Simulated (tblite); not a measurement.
# C2H2BrF3 (SMILES FC(F)(F)CBr) at GFN1-xTB

What is the electronic atomisation energy of C2H2BrF3 at GFN1-xTB? 

Program for the calculation: tblite 0.8.0.

10 further runs of the same task are left out: 10 set aside as unsound or not needed.

**The experiment to reproduce.**

From CRC Handbook of Chemistry and Physics, for the gas at 298.15 K: atomisation enthalpy 2914.22 kJ/mol.

The runs below are set against these values where they give the same quantity.

## Step 1: The system as given

C2H2BrF3 has 8 atoms, charge 0, and is taken as a singlet. SMILES: `FC(F)(F)CBr`. The shape was relaxed beforehand at GFN1-xTB.

Bond lengths: F1–C2 1.334 Å, C2–F3 1.334 Å, C2–F4 1.341 Å, C2–C5 1.508 Å, C5–Br6 1.946 Å, C5–H7 1.087 Å, C5–H8 1.087 Å. Some angles: F1–C2–F3 107.8°, F1–C2–F4 107.4°, F1–C2–C5 112.1°, F3–C2–F4 107.4°, F3–C2–C5 112.1°, F4–C2–C5 109.9°, C2–C5–Br6 109.8°, C2–C5–H7 109.1°, C2–C5–H8 109.1°, Br6–C5–H7 109.4°.

## Step 2: The harmonic vibrations at GFN1-xTB

molecule.xyz reads:

```xyz
8
start geometry
F     -0.625150    -1.065383     1.201989
C      0.250850    -0.644281     0.288399
F      1.405867    -0.404297     0.910995
F      0.458148    -1.656979    -0.565516
C     -0.250177     0.564286    -0.461816
Br    -0.546009     2.034878     0.778600
H     -1.186299     0.313802    -0.953949
H      0.492760     0.858003    -1.198723
```

xtb_job.py reads:

```python
"""GFN1-xTB harmonic vibrations"""
import json
import numpy as np
from tblite.interface import Calculator
from tblite.interface import symbols_to_numbers
from ase.data import atomic_masses

symbols = list(map(str, np.loadtxt("molecule.xyz", skiprows=2, usecols=0, dtype=str, ndmin=1)))
numbers = np.array(symbols_to_numbers(symbols))
positions = np.loadtxt("molecule.xyz", skiprows=2, usecols=(1, 2, 3), ndmin=2) / 0.52917721

tb = Calculator("GFN1-xTB", numbers, positions, charge=0, uhf=0)
tb.set("verbosity", 0)
tb.set("accuracy", 0.01)
result = tb.singlepoint()
h = 0.005  # bohr
n = positions.size
H, D = np.zeros((n, n)), np.zeros((n, 3))
for a in range(n):
    g, d = [], []
    for sign in (1, -1):
        x = positions.ravel().copy()
        x[a] += sign * h
        tb.update(x.reshape(-1, 3))
        y = tb.singlepoint()
        g.append(y.get('gradient').ravel())
        d.append(y.get('dipole'))
    H[a], D[a] = (g[0] - g[1]) / (2 * h), (d[0] - d[1]) / (2 * h)
mass = np.repeat(atomic_masses[numbers], 3)
H = (H + H.T) / 2 / np.sqrt(np.outer(mass, mass))
# project out translations and rotations
com = positions - atomic_masses[numbers] @ positions / atomic_masses[numbers].sum()
T = [np.tile(v, len(numbers)) for v in np.eye(3)] + [np.cross(com, v).ravel() for v in np.eye(3)]
U, sv, _ = np.linalg.svd((np.array(T) * np.sqrt(mass)).T)
Q = U[:, (sv > 1e-3 * sv.max()).sum():]
w, V = np.linalg.eigh(Q.T @ H @ Q)
freq = np.sign(w) * np.sqrt(np.abs(w)) * 5140.487
inten = (((Q @ V).T / np.sqrt(mass)) @ D) ** 2
inten = inten.sum(axis=1) * 974.88
print(f"E = {result.get('energy'):.8f} Eh, max gradient {np.abs(result.get('gradient')).max():.2e} Eh/bohr")
print("mode   frequency/cm^-1   IR/(km/mol)")
for i, (v, s) in enumerate(zip(freq, inten), 1):
    print(f"{i:4d} {v:14.2f} {s:14.3f}")
zpe = freq[freq > 0].sum() / 2 / 219474.63
print(f"imaginary modes: {(freq < -10).sum()}, zero-point energy {zpe:.6f} Eh = {zpe * 2625.4996:.4f} kJ/mol")
out = {k: np.asarray(result.get(k)).tolist() for k in ("energy", "gradient", "charges", "dipole", "orbital-energies", "orbital-occupations")}
out.update(symbols=symbols, positions=(positions * 0.529177210903).tolist(), frequencies=freq.tolist(), intensities=inten.tolist(), zpe=zpe)
json.dump(out, open("results.json", "w"))
```

Launch:

```sh
$ python xtb_job.py
```

The program printed:

```text
E = -24.62412405 Eh, max gradient 2.43e-05 Eh/bohr
mode   frequency/cm^-1   IR/(km/mol)
   1          60.49          3.489
   2         126.24          2.014
   3         296.23          3.377
   4         312.56          0.718
   5         481.74          8.079
   6         486.27         10.516
   7         579.89         39.476
   8         746.86          4.871
   9         833.46          9.863
  10         841.28          0.022
  11        1025.78        138.945
  12        1077.59        281.325
  13        1187.05        244.528
  14        1190.70         95.405
  15        1239.01        175.652
  16        1395.20         22.396
  17        3065.87          3.301
  18        3103.41          0.376
imaginary modes: 0, zero-point energy 0.041120 Eh = 107.9606 kJ/mol
```

Run time: 0.26 s. Hardware: 1 thread of Arm Neoverse V2, shared host.

## Step 3: The Br atom: a single-point energy at GFN1-xTB

geom.xyz reads:

```xyz
1

Br     0.000000     0.000000     0.000000
```

script.py reads:

```python
"""GFN1-xTB single point with ASE"""
import json
import numpy as np
from ase.io import read
from tblite.ase import TBLite
from ase.units import kJ, mol as mol_
from ase.units import Debye

mol = read("geom.xyz")
start = mol.get_positions()

mol.calc = TBLite(
    method="GFN1-xTB",
    multiplicity=2,
    accuracy=0.1,
    spin_polarization=1.0,
)
print(f"E: {mol.get_potential_energy() / (kJ / mol_):.6f} kJ/mol")
print(f"Dipole: {np.linalg.norm(mol.get_dipole_moment()) / Debye:.4f} D")
print("Charges:", np.round(mol.get_charges(), 4))
json.dump(dict(energy=mol.get_potential_energy(), forces=mol.get_forces().tolist(), dipole=mol.get_dipole_moment().tolist(), charges=mol.get_charges().tolist(),
               symbols=mol.get_chemical_symbols(), start=start.tolist(), final=mol.positions.tolist()), open("results.json", "w"))
```

Run the same way, it converges to -3.82488 Eh (log not shown).

## Step 4: The C atom: the energy at GFN1-xTB

input.xyz reads:

```xyz
1

C      0.000000     0.000000     0.000000
```

run.py reads:

```python
# GFN1-xTB single point
import json
import numpy as np
from tblite.interface import Calculator
from tblite.interface import symbols_to_numbers

symbols = list(map(str, np.loadtxt("input.xyz", skiprows=2, usecols=0, dtype=str, ndmin=1)))
numbers = np.array(symbols_to_numbers(symbols))
positions = np.loadtxt("input.xyz", skiprows=2, usecols=(1, 2, 3), ndmin=2) / 0.529177210903

xtb = Calculator("GFN1-xTB", numbers, positions, charge=0, uhf=2)
xtb.set("verbosity", 0)
xtb.set("accuracy", 0.1)
xtb.add("spin-polarization", 1.0)
result = xtb.singlepoint()

print(f"Energy: {result.get('energy') * 27.211386:.8f} eV")
eps = np.atleast_2d(result.get("orbital-energies")) * 27.211386
occ = np.atleast_2d(result.get("orbital-occupations"))
filled = occ.sum(axis=0) if eps.shape[0] == 1 else occ[0]
homo = np.nonzero(filled > 0.5)[0].max()
print("  MO   occupation   energy/eV")
for i in range(max(0, homo - 4), min(eps.shape[1], homo + 5)):
    print(f"{i + 1:4d} {filled[i]:10.4f} {eps[0, i]:12.4f}")
mu = result.get("dipole") * 2.541746
print(f"Dipole moment: {np.linalg.norm(mu):.4f} D, components " + " ".join(f"{c:.4f}" for c in mu))
q = result.get("charges")
print("Charges:", " ".join(f"{s}{i + 1}={c:+.4f}" for i, (s, c) in enumerate(zip(symbols, q))))
out = {k: np.asarray(result.get(k)).tolist() for k in ("energy", "gradient", "charges", "dipole", "orbital-energies", "orbital-occupations")}
out.update(symbols=symbols, positions=(positions * 0.529177210903).tolist())
json.dump(out, open("results.json", "w"))
```

Launch:

```sh
$ python run.py
```

The program printed:

```text
Energy: -48.56339345 eV
  MO   occupation   energy/eV
   1     1.0000     -14.9491
   2     0.6667     -11.2868
   3     0.6667     -11.2868
   4     0.6667     -11.2868
Dipole moment: 0.0000 D, components 0.0000 0.0000 0.0000
Charges: C1=+0.0000
```

It took 0.12 s on 1 thread of Arm Neoverse V2, shared host.

## Step 5: The F atom: a single-point energy at GFN1-xTB

run.py reads:

```python
import json
import numpy as np
from tblite.interface import Calculator

symbols = ["F"]
numbers = np.array([9])
positions = np.array([  # bohr
    [0.000000, 0.000000, 0.000000],
])

calculator = Calculator("GFN1-xTB", numbers, positions, charge=0, uhf=1)
calculator.set("accuracy", 0.1)
calculator.add("spin-polarization", 1.0)
result = calculator.singlepoint()

print(f"E(total): {result.get('energy'):.8f} Eh")
eps = np.atleast_2d(result.get("orbital-energies")) * 27.211386
occ = np.atleast_2d(result.get("orbital-occupations"))
filled = occ.sum(axis=0) if eps.shape[0] == 1 else occ[0]
homo = np.nonzero(filled > 0.5)[0].max()
print(f"HOMO {eps[0, homo]:.4f} eV")
if homo + 1 < eps.shape[1]:
    print(f"LUMO {eps[0, homo + 1]:.4f} eV, gap {eps[0, homo + 1] - eps[0, homo]:.4f} eV")
mu = result.get("dipole") * 2.541746
print(f"|mu|: {np.linalg.norm(mu):.4f} D, components " + " ".join(f"{c:.4f}" for c in mu))
q = result.get("charges")
print("Charges:", " ".join(f"{s}{i + 1}={c:+.4f}" for i, (s, c) in enumerate(zip(symbols, q))))
out = {k: np.asarray(result.get(k)).tolist() for k in ("energy", "gradient", "charges", "dipole", "orbital-energies", "orbital-occupations")}
out.update(symbols=symbols, positions=(positions * 0.529177210903).tolist())
json.dump(out, open("results.json", "w"))
```

Run the same way, it converges to -5.01191 Eh (log not shown).

## Step 6: The H atom: a single-point energy at GFN1-xTB

run.py reads:

```python
import json
import numpy as np
from tblite.interface import Calculator

symbols = ["H"]
numbers = np.array([1])
positions = np.array([  # bohr
    [0.000000, 0.000000, 0.000000],
])

tb = Calculator("GFN1-xTB", numbers, positions, charge=0, uhf=1)
tb.set("verbosity", 0)
tb.set("accuracy", 0.1)
tb.add("spin-polarization", 1.0)
result = tb.singlepoint()

print(f"Energy: {result.get('energy'):.8f} Eh")
eps = np.atleast_2d(result.get("orbital-energies")) * 27.211386
occ = np.atleast_2d(result.get("orbital-occupations"))
filled = occ.sum(axis=0) if eps.shape[0] == 1 else occ[0]
homo = np.nonzero(filled > 0.5)[0].max()
print("  MO   occupation   energy/eV")
for i in range(max(0, homo - 4), min(eps.shape[1], homo + 5)):
    print(f"{i + 1:4d} {filled[i]:10.4f} {eps[0, i]:12.4f}")
mu = result.get("dipole") * 2.541746
print(f"Dipole moment: {np.linalg.norm(mu):.4f} D, components " + " ".join(f"{c:.4f}" for c in mu))
q = result.get("charges")
print("Charges:", " ".join(f"{s}{i + 1}={c:+.4f}" for i, (s, c) in enumerate(zip(symbols, q))))
out = {k: np.asarray(result.get(k)).tolist() for k in ("energy", "gradient", "charges", "dipole", "orbital-energies", "orbital-occupations")}
out.update(symbols=symbols, positions=(positions * 0.529177210903).tolist())
json.dump(out, open("results.json", "w"))
```

Run the same way, it converges to -0.43724 Eh (log not shown).

## Step 7: Results

Level: GFN1-xTB.

| quantity | value |
| --- | --- |
| molecule: total energy | -24.62412 Eh |
| molecule: dipole moment | 2.46 D |
| molecule: HOMO energy | -12.70 eV |
| molecule: LUMO energy | -7.74 eV |
| molecule: HOMO–LUMO gap | 4.96 eV |
| molecule: largest force on an atom | 0.001 eV/Å |
| molecule: lowest harmonic wavenumber | 60 cm⁻¹ |
| molecule: highest harmonic wavenumber | 3103 cm⁻¹ |
| molecule: zero-point energy | 108.0 kJ/mol |
| Br atom: total energy | -3.82488 Eh |
| Br atom: dipole moment | 0.00 D |
| Br atom: largest force on an atom | 0.000 eV/Å |
| C atom: total energy | -1.78467 Eh |
| C atom: dipole moment | 0.00 D |
| C atom: HOMO energy (as the program lists it) | -11.29 eV |
| C atom: largest force on an atom | 0.000 eV/Å |
| F atom: total energy | -5.01191 Eh |
| F atom: dipole moment | 0.00 D |
| F atom: HOMO energy (as the program lists it) | -18.09 eV |
| F atom: largest force on an atom | 0.000 eV/Å |
| H atom: total energy | -0.43724 Eh |
| H atom: dipole moment | 0.00 D |
| H atom: HOMO energy (as the program lists it) | -12.87 eV |
| H atom: largest force on an atom | 0.000 eV/Å |
| electronic atomisation energy | 35.911 eV |

In words: Taking the molecule apart into free atoms costs 35.91 eV (828 kcal/mol), before zero-point energy and without spin-orbit coupling. With the thermal term of GFN1-xTB and the atoms' spin-orbit lowering this is an atomisation enthalpy of 3369 kJ/mol at 298 K; the measured one is 2914 kJ/mol (CRC Handbook of Chemistry and Physics), an error of +455 kJ/mol. Tight-binding and semi-empirical models aren't fitted to free atoms, so this value can be far from the true one. All 18 modes (molecule) are real, so the shape is a minimum at this level.
